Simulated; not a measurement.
# TaBr4: what a guessed cell relaxes into, part 2 of 3

Aim: relax a trial structure of TaBr4 and see where it ends.

DFT PBE, scalar-relativistic, plane waves, PAW. The steps go on from the part before.

### Step 5. Another rough relaxation

The end of the coarse run is made exact in the group found at a tolerance of 0.06 Å and reduced to its primitive cell.

File input.yaml:

```yaml
crystal:
  lattice:
    - [4.7092522264, -5.1098871309, 0.0]
    - [4.7092522264, 5.1098871309, 0.0]
    - [0.0, 0.0, 3.6192723298]
  atoms:
    - { symbol: Ta, position: [0.0, 0.0, 0.0], spin: 0.3 }
    - { symbol: Br, position: [0.2628706013, 0.2628706013, 0.0] }
    - { symbol: Br, position: [0.1883228431, 0.8116771569, 0.5] }
    - { symbol: Br, position: [0.8116771569, 0.1883228431, 0.5] }
    - { symbol: Br, position: [0.7371293987, 0.7371293987, 0.0] }
basis:
  ecutwfc: 420
kpoints:
  mp_grid: { grid: [4, 4, 6] }
hamiltonian:
  xc: pbe
scf:
  occupations: { method: gaussian, width: 0.1 }
  lower_state_search: "off"
output:
  forces: true
  stress: true
  eigenvalues: true
  populations: true
magnetization:
  spin_polarized: true
relax:
  adjacent_minimum: "off"
  f_tol: 0.04
  max_steps: 70
  cell: { stress_tol: 0.4 }
```

Started as:

```
$ dft run input.yaml --threads 1 --pin off --max-ram 2560MiB --backend cpu --events-out ev --progress --plain --runs-dir out
```

The log of the run:

```text
Warning: RAYON_NUM_THREADS=1 ignored (pool sized by the plan → 1); use --threads N
Engine: dft, aarch64-unknown-linux-gnu
Pseudopotentials: kind: paw
Pseudopotential: Ta, paw, valence charge 13, recommended cutoff 420 eV (normal), Ta.paw
Pseudopotential: Br, paw, valence charge 7, recommended cutoff 420 eV (normal), Br.paw
Functional definition: PBE
  parameter kappa = 0.804
  parameter beta = 0.06672455060314922
  exchange = pbe_x(kappa = kappa, mu = beta*pi^2/3)
  correlation = pbe_c(beta = beta)
Crystal: 5 atoms, lattice volume = 174.187 Å³
Basis set: ecut = 420 eV, 3383 PW (Γ), exchange–correlation on 96×96×50 points (8 copies of the dense FFT grid, shifted against one another)
Bands: 26, of which v1, the nominal top of the filled ones, is band 21 counted from 1 (20 counted from 0)
Symmetry: 8 space group operations
Space group: Cmmm (ITA 65), of the structure as read, at distance tolerance 5.6e-5 Å
Magnetic group: BNS 65.481 (UNI 579), of the structure as read, at distance tolerance 5.6e-5 Å
k-points: 28 of 96
Non-local potential: Ta, projectors of the file, l = 0: 3, l = 1: 2, l = 2: 2, l = 3: 1
Non-local potential: Br, projectors of the file, l = 0: 2, l = 1: 2, l = 2: 2
PAW form: soft (Blöchl's): semilocal exchange-correlation on the pseudo side does not see the compensation charge
PAW one-centre angular grid: Ta, 590 points (default); XC on 64 Gauss nodes
PAW one-centre angular grid: Br, 110 points (default); XC on 64 Gauss nodes
Initial density: superposition of atomic densities (chi_scale 0.1, normalization cell, long waves kept (reshape's long-wave potential 0.11 eV rms))
Starting moments: Σ|m| = 0.3 μB on 1 of 5 sites
Initial wavefunctions: pseudopotential atomic-orbital guess
Functional: x = pbe(κ = 0.804, μ = 0.2195149727645171), c = pbe(β = 0.06672455060314922)
SCF iter   1: F=—  HF=-21071.098179 eV  |F-HF|=—  |Δ(HF+E_count)|=         —  Δρ=2.27e-2 (↑1.80e-2 ↓2.27e-2)  dr2=1.20e1  dr2_m=2.53e-2  M=0.000 μB ∫|m|=0.110 μB  β_m=0.30  ethr=3.10e-3  ⟨swp⟩=6.8  Hψ=7460  notcnv=0
preconditioner: auto → Resta (q_TF=auto, 2.144 Å⁻¹)  ε∞=4.8  [insulator: Δε(μ)=0.458 eV  Ē_g=8.257 eV  σ=0.100 eV  W_gap=1.00  n_scr=34 (ndim 8)  ℏωp=16.2 eV  f_vac=0.111  D(μ)=0.00/eV (n_scr^D=0)  ε∞_Penn≈4.8]
spin=Collinear: Resta preconditioning applied to the charge; magnetization (m = ρ↑ − ρ↓) channel mixes plain (no charge-response kernel on spin).
SCF iter   2: F=—  HF=-21069.579703 eV  |F-HF|=—  |Δ(HF+E_count)|=    1.52e0  Δρ=9.70e-3 (↑8.86e-3 ↓9.70e-3)  dr2=1.17e0  dr2_m=1.44e-2  M=0.000 μB ∫|m|=0.065 μB  β_m=0.30  ethr=3.10e-3  ⟨swp⟩=3.0  Hψ=2924  notcnv=0  defer=46
SCF iter   3: F=—  HF=-21069.385956 eV  |F-HF|=—  |Δ(HF+E_count)|=   1.94e-1  Δρ=6.14e-3 (↑6.14e-3 ↓6.00e-3)  dr2=3.26e-1  dr2_m=7.61e-3  M=0.000 μB ∫|m|=0.050 μB  β_m=0.30  ethr=2.85e-3  ⟨swp⟩=1.4  Hψ=1565  notcnv=0  defer=46
SCF iter   4: F=—  HF=-21069.306190 eV  |F-HF|=—  |Δ(HF+E_count)|=   7.98e-2  Δρ=2.56e-3 (↑2.56e-3 ↓2.08e-3)  dr2=3.17e-2  dr2_m=3.95e-3  M=0.001 μB ∫|m|=0.039 μB  β_m=0.30  ethr=7.96e-4  ⟨swp⟩=2.2  Hψ=2486  notcnv=0  defer=46
SCF iter   5: F=—  HF=-21069.306089 eV  |F-HF|=—  |Δ(HF+E_count)|=   1.02e-4  Δρ=1.72e-3 (↑9.40e-4 ↓1.72e-3)  dr2=1.04e-2  dr2_m=2.06e-3  M=0.000 μB ∫|m|=0.032 μB  β_m=0.30  ethr=7.72e-5  ⟨swp⟩=2.1  Hψ=2046  notcnv=0  defer=46
SCF iter   6: F=—  HF=-21069.306684 eV  |F-HF|=—  |Δ(HF+E_count)|=   5.95e-4  Δρ=1.06e-3 (↑7.97e-4 ↓1.06e-3)  dr2=1.81e-3  dr2_m=1.10e-3  M=0.000 μB ∫|m|=0.025 μB  β_m=0.30  ethr=2.53e-5  ⟨swp⟩=1.4  Hψ=1566  notcnv=0  defer=44
Mixer restart at iter 6: flushing history
spin-set hold released at iteration 6 (site moments contracting): the magnetisation degrees of freedom join the quasi-Newton model from the next iteration; the mixer history was flushed
SCF iter   7: F=—  HF=-21069.307031 eV  |F-HF|=—  |Δ(HF+E_count)|=   3.47e-4  Δρ=7.05e-4 (↑6.43e-4 ↓7.05e-4)  dr2=5.99e-4  dr2_m=5.87e-4  M=0.000 μB ∫|m|=0.020 μB  β_m=0.58  ethr=4.42e-6  ⟨swp⟩=1.7  Hψ=1628  notcnv=0  defer=40
SCF iter   8: F=—  HF=-21069.307839 eV  |F-HF|=—  |Δ(HF+E_count)|=   8.08e-4  Δρ=2.24e-4 (↑1.36e-4 ↓2.24e-4)  dr2=2.15e-4  dr2_m=3.49e-5  M=0.000 μB ∫|m|=0.008 μB  β_m=0.62  ethr=1.46e-6  ⟨swp⟩=2.1  Hψ=1973  notcnv=0  defer=40
SCF iter   9: F=—  HF=-21069.307982 eV  |F-HF|=—  |Δ(HF+E_count)|=   1.43e-4  Δρ=4.45e-5 (↑4.45e-5 ↓3.90e-5)  dr2=2.14e-5  dr2_m=1.31e-6  M=0.000 μB ∫|m|=0.002 μB  β_m=0.81  ethr=5.25e-7  ⟨swp⟩=2.3  Hψ=2011  notcnv=0  defer=40
SCF iter  10: F=—  HF=-21069.308012 eV  |F-HF|=—  |Δ(HF+E_count)|=   2.98e-5  Δρ=7.46e-6 (↑6.70e-6 ↓7.46e-6)  dr2=7.01e-7  dr2_m=2.45e-8  M=-0.000 μB ∫|m|=0.000 μB  β_m=0.87  ethr=5.23e-8  ⟨swp⟩=2.1  Hψ=2215  notcnv=0  defer=39
iter 11 did not close the SCF: its close was put off for a magnetic moment that had not settled (scf_convergence_deferred on its scf_iter line)
SCF iter  11: F=-21069.308012 eV  HF=-21069.308012 eV  |F-HF|=9.31e-8  |Δ(HF+E_count)|=   4.79e-7  Δρ=3.32e-6 (↑2.91e-6 ↓3.32e-6)  dr2=7.56e-8  dr2_m=9.21e-9  M=-0.000 μB ∫|m|=0.000 μB  β_m=0.93  ethr=2.44e-10  ⟨swp⟩=10.2  Hψ=7379  notcnv=0
iter 12 did not close the SCF: its close was put off for a magnetic moment that had not settled (scf_convergence_deferred on its scf_iter line)
SCF iter  12: F=-21069.308012 eV  HF=-21069.308012 eV  |F-HF|=5.73e-9  |Δ(HF+E_count)|=   1.07e-7  Δρ=7.76e-7 (↑7.76e-7 ↓6.99e-7)  dr2=8.09e-9  dr2_m=2.45e-10  M=-0.000 μB ∫|m|=0.000 μB  β_m=0.97  ethr=1.84e-10  ⟨swp⟩=2.8  Hψ=5230  notcnv=0
SCF iter  13: F=-21069.308012 eV  HF=-21069.308012 eV  |F-HF|=3.86e-10  |Δ(HF+E_count)|=   7.79e-9  Δρ=2.26e-7 (↑1.86e-7 ↓2.26e-7)  dr2=4.94e-10  dr2_m=1.79e-11  M=0.000 μB ∫|m|=0.000 μB  ethr=1.97e-11  ⟨swp⟩=1.1  Hψ=3844  notcnv=0
WARN: the starting moments were not kept: the SCF closed with an absolute magnetisation of 6.3e-6 μB, where they sum to 0.3 μB in size (1 site). That is at most 0.1 of that sum. Measured as dr2_m measures the in/out step, that magnetisation stands 2.4e-12 eV from none, at or under the dr2_threshold of 1.0e-7 eV: it is no larger than a step whose dr2_m would equal this threshold. The system may hold no moment; this SCF shows only that its start led to no more than that. To try another start: raise the starting moments (crystal.atoms[].spin, magnetization.per_species, magnetization.initial_magnetization, or on a non-collinear deck that types none of these the spinor_matrix: blocks that start its atoms; where the total moment is fixed, keep their sum and leave initial_magnetization as it is; typed ones take the place of any that the run laid by itself, positive ones on a crystal's lanthanoids without a Hubbard term where scf.initial_density.shell_occupations: [] is typed) or, if the notice of its spin-set hold's release reads "site moments contracting" or "site moments show no strong build", lengthen the hold (scf.mixing.spin_hold: { on: { confirm: 4 } }). Each may lead to a state that holds a moment. A second SCF, from the converged charge density, with the starting moments and any scf.initial_density.shell_occupations laid on it anew, would have followed, and was not run: the deck does not ask for one (magnetization.retry_lost_moments is false, the default). To let it run, set magnetization.retry_lost_moments: true and run the deck again, where that key's refused combinations let it; where memory then withholds it, that run's warning says so.
SCF 1 converged in 13 iterations: F = -21069.308012 eV  dr2 = 4.94e-10
relax step   1: F+E_penalty+E_count = -21069.30801224 eV  Δ(F+E_penalty+E_count) = +0.000e0 eV  max|allowed force component| = 5.717e-2 eV/Å  Δτ_max = 0.0000 Å  P = -0.155 GPa  Ω = 174.187 Å³  (13 SCF iters, dr2 threshold 1.00e-7 eV, accepted)
[... 16 lines left out ...]
relax step   2: F+E_penalty+E_count = -21069.31893362 eV  Δ(F+E_penalty+E_count) = -1.092e-2 eV  max|allowed force component| = 8.917e-2 eV/Å  Δτ_max = 0.0319 Å  P = +0.080 GPa  Ω = 171.924 Å³  energy of the carried Pulay correction = +2.136e-4 eV  (6 SCF iters, dr2 threshold 5.00e-7 eV, accepted)
[... 13 lines left out ...]
relax step   3: F+E_penalty+E_count = -21069.32223329 eV  Δ(F+E_penalty+E_count) = -3.300e-3 eV  max|allowed force component| = 2.265e-2 eV/Å  Δτ_max = 0.0289 Å  P = +0.173 GPa  Ω = 174.345 Å³  energy of the carried Pulay correction = -1.486e-5 eV  (6 SCF iters, dr2 threshold 4.97e-7 eV, accepted)
[... 13 lines left out ...]
relax step   4: F+E_penalty+E_count = -21069.32227292 eV  Δ(F+E_penalty+E_count) = -3.962e-5 eV  max|allowed force component| = 2.255e-2 eV/Å  Δτ_max = 0.0000 Å  P = +0.173 GPa  Ω = 174.345 Å³  stress off target by 2.50e-1 GPa  SCF on the basis re-selected at this cell (its energy is not comparable with the rows above)  (5 SCF iters)
basis re-selected at this cell: Δ(F+E_penalty+E_count) = -3.962e-5 eV, ΔP = +0.000 GPa vs the last step (what re-selecting the basis moved, of the pressure what is left beyond the Pulay correction that the steps carried, after the strain that the cell walked since its last selection, with what the two solves' SCF thresholds leave and, on support functions, any second-order correction that the steps lacked; it is no measure of the basis error at this ecutwfc). The dense FFT grid was sized anew with the basis: this SCF ran on 48×48×24 points, the steps before it on 48×48×25, so part of this shift can come from that change (see relax.cell in the input reference). This SCF's stress stands 2.50e-1 GPa from its target on what of the cell is left free (relax.cell.stress_tol is 4.00e-1 GPa) and its largest allowed force component is 2.25e-2 eV/Å (relax.f_tol is 4.00e-2 eV/Å): within both
SCF converged after 5 iterations
Magnetization: 0.0000 μB (20.5000 up, 20.5000 down)
Absolute magnetization: 0.0000 μB (∫|ρ↑−ρ↓|, with the PAW one-centre terms)
Spin contamination: 0.0000 ħ² per cell (⟨S²⟩ above its minimum at these occupations)
Per-site moments (μB) at R_I (Å): [(6.211240230535901e-8, 1.0186962496344107), (-2.3272162557119814e-8, 1.0186962496344114), (-2.2748547959496263e-8, 1.088912564302662), (-2.2748548005304943e-8, 1.088912564302662), (-2.3272162557761247e-8, 1.0186962496344107)]
Free energy (F): -21069.322273 eV
Harris-Foulkes:  -21069.322273 eV  (|F-HF|=4.76e-8)
Internal energy: -21069.322199 eV  (E = F + TS)
E sigma→0 (E₀):  -21069.322236 eV
Entropy (-TS):   -0.000074 eV (-0.015 meV/atom)
Fermi energy:    4.032161 eV
--- Per-component energies (eV) ---
  E_band       = -409.757896
  E_kinetic    = 894.948074
  E_local      = -3026.902824  (includes V_loc(G=0)·N_el)
  E_nonlocal   = 294.885190
  E_hartree    = 1100.180526
  E_xc         = -1273.267788
  E_vxc        = -614.105407  (∫ρ·V_xc dr)
  E_paw        = -17382.970573  (= ΣΔE_a)
  E_vpaw       = -158.945767  (= ΣTr[D̂ρ^β])
  E_aug_tail   = 0.000139  (compensation charges beyond the density's cutoff)
  E_ewald      = -1676.194943
  E_smearing   = -0.000074  (= −TS)
  E_closure    = -0.000000  (closes the sum)
  Σ components = -21069.322273   (vs F -21069.322273, Δ=0.00e0)
--- Forces (eV/Å), atoms counted from 1 ---
  atom   1  Ta    -0.00000000     0.00000000     0.00000000
  atom   2  Br     0.02254552    -0.00000000    -0.00000000
  atom   3  Br     0.00000000    -0.01744450     0.00000000
  atom   4  Br    -0.00000000     0.01744450    -0.00000000
  atom   5  Br    -0.02254552     0.00000000     0.00000000
  max |Σ_I F_I| component: 1.73e-18 eV/Å
--- Stress (GPa, compression-positive) ---
        0.184323       0.000000       0.000000
        0.000000       0.249698      -0.000000
        0.000000      -0.000000       0.085554
  P = ⅓ Tr σ = 0.1732 GPa (1.732 kbar)
--- Band table (eV; the first three rows and the last of 56) ---
  k-point 0 ↑: bands = ["-65.6861", "-32.3264", "-32.0198", "-32.0184", "-12.3421", "-11.8295", "-11.3452", "-11.1966", "-2.3354", "-1.1020", "-0.9125", "-0.3760", "-0.1817", "-0.1286", "1.1348", "1.4450", "1.5443", "1.6889", "2.0571", "2.5127", "2.9703", "4.7767", "5.2228", "6.5538", "6.8605", "7.5723"]
[... 3 lines left out ...]
--- Relaxed structure (3 steps of the walk, 3 accepted, 1 SCFs on fresh bases) ---
  F+E_penalty+E_count = -21069.32227292 eV   max|allowed force component| = 2.255e-2 eV/Å   (the final SCF, on the basis selected at the relaxed cell)
  cell:  # Å, volume = 174.3450 Å³
    - [4.741867408811071, -5.185674720035697, -2.505089160179768e-33]
    - [4.741867408811071, 5.185674720035697, -7.429226068331001e-34]
    - [-1.2481216284523533e-33, 6.240608142261767e-34, 3.545070363637424]
  atoms:
    - { symbol: Ta, position: [-5.525474297974444e-20, -5.525474297974437e-20, 9.273015376718553e-69] }
    - { symbol: Br, position: [0.26040022346381736, 0.26040022346381736, -4.276423536147513e-50] }
    - { symbol: Br, position: [0.18861284269898226, 0.8113871573010177, 0.5] }
    - { symbol: Br, position: [0.8113871573010177, 0.18861284269898226, 0.5] }
    - { symbol: Br, position: [0.7395997765361828, 0.7395997765361828, -8.552847072295026e-50] }
--- Löwdin populations: 5 sites ---
  site symbol       q [e]    m [muB]
     0     Ta     12.3185     0.0000
     1     Br      7.1621    -0.0000
     2     Br      7.0742    -0.0000
     3     Br      7.0742    -0.0000
     4     Br      7.1621    -0.0000
  spilling = 0.005097 (of n_electrons = 41.000000)
```

Run time: 74 s. Hardware: 1 thread of Arm Neoverse V1, shared host; peak memory 0.52 GiB.

The steps of the relaxation:

```csv
step,energy from step 1 (eV/cell),largest force component (eV/Å),pressure (GPa),volume (Å³)
1,0.0000,0.0572,-0.16,174.19
2,-0.0109,0.0892,0.08,171.92
3,-0.0142,0.0227,0.17,174.34
4,-0.0143,0.0225,0.17,174.34
```

Step 1 is the start. Step 4 repeats the geometry before it on a plane-wave basis chosen anew for that cell, so its energy need not be comparable with the rows above.

Lengths and angles in the start's conventional setting:

|  | before | after | change |
| --- | --- | --- | --- |
| a (Å) | 9.419 | 9.484 | +0.7 % |
| b (Å) | 10.220 | 10.371 | +1.5 % |
| c (Å) | 3.619 | 3.545 | -2.1 % |
| volume (Å³/atom) | 34.84 | 34.87 | +0.1 % |
| shortest distance (Å) | 2.476 | 2.470 | -0.3 % |
| space group (0.01 Å) | Cmmm | Cmmm | same |

The run keeps the 8 symmetry operations of the start, so it could not have lowered the symmetry.

By site:

| atom | Löwdin electrons |
| --- | --- |
| Ta1 | 12.32 |
| Br2 | 7.16 |
| Br3 | 7.07 |
| Br4 | 7.07 |
| Br5 | 7.16 |

The Löwdin counts miss 0.21 of the 41 electrons, which the atomic orbitals do not span, so they are no charges.

[end of part 2 of 3]
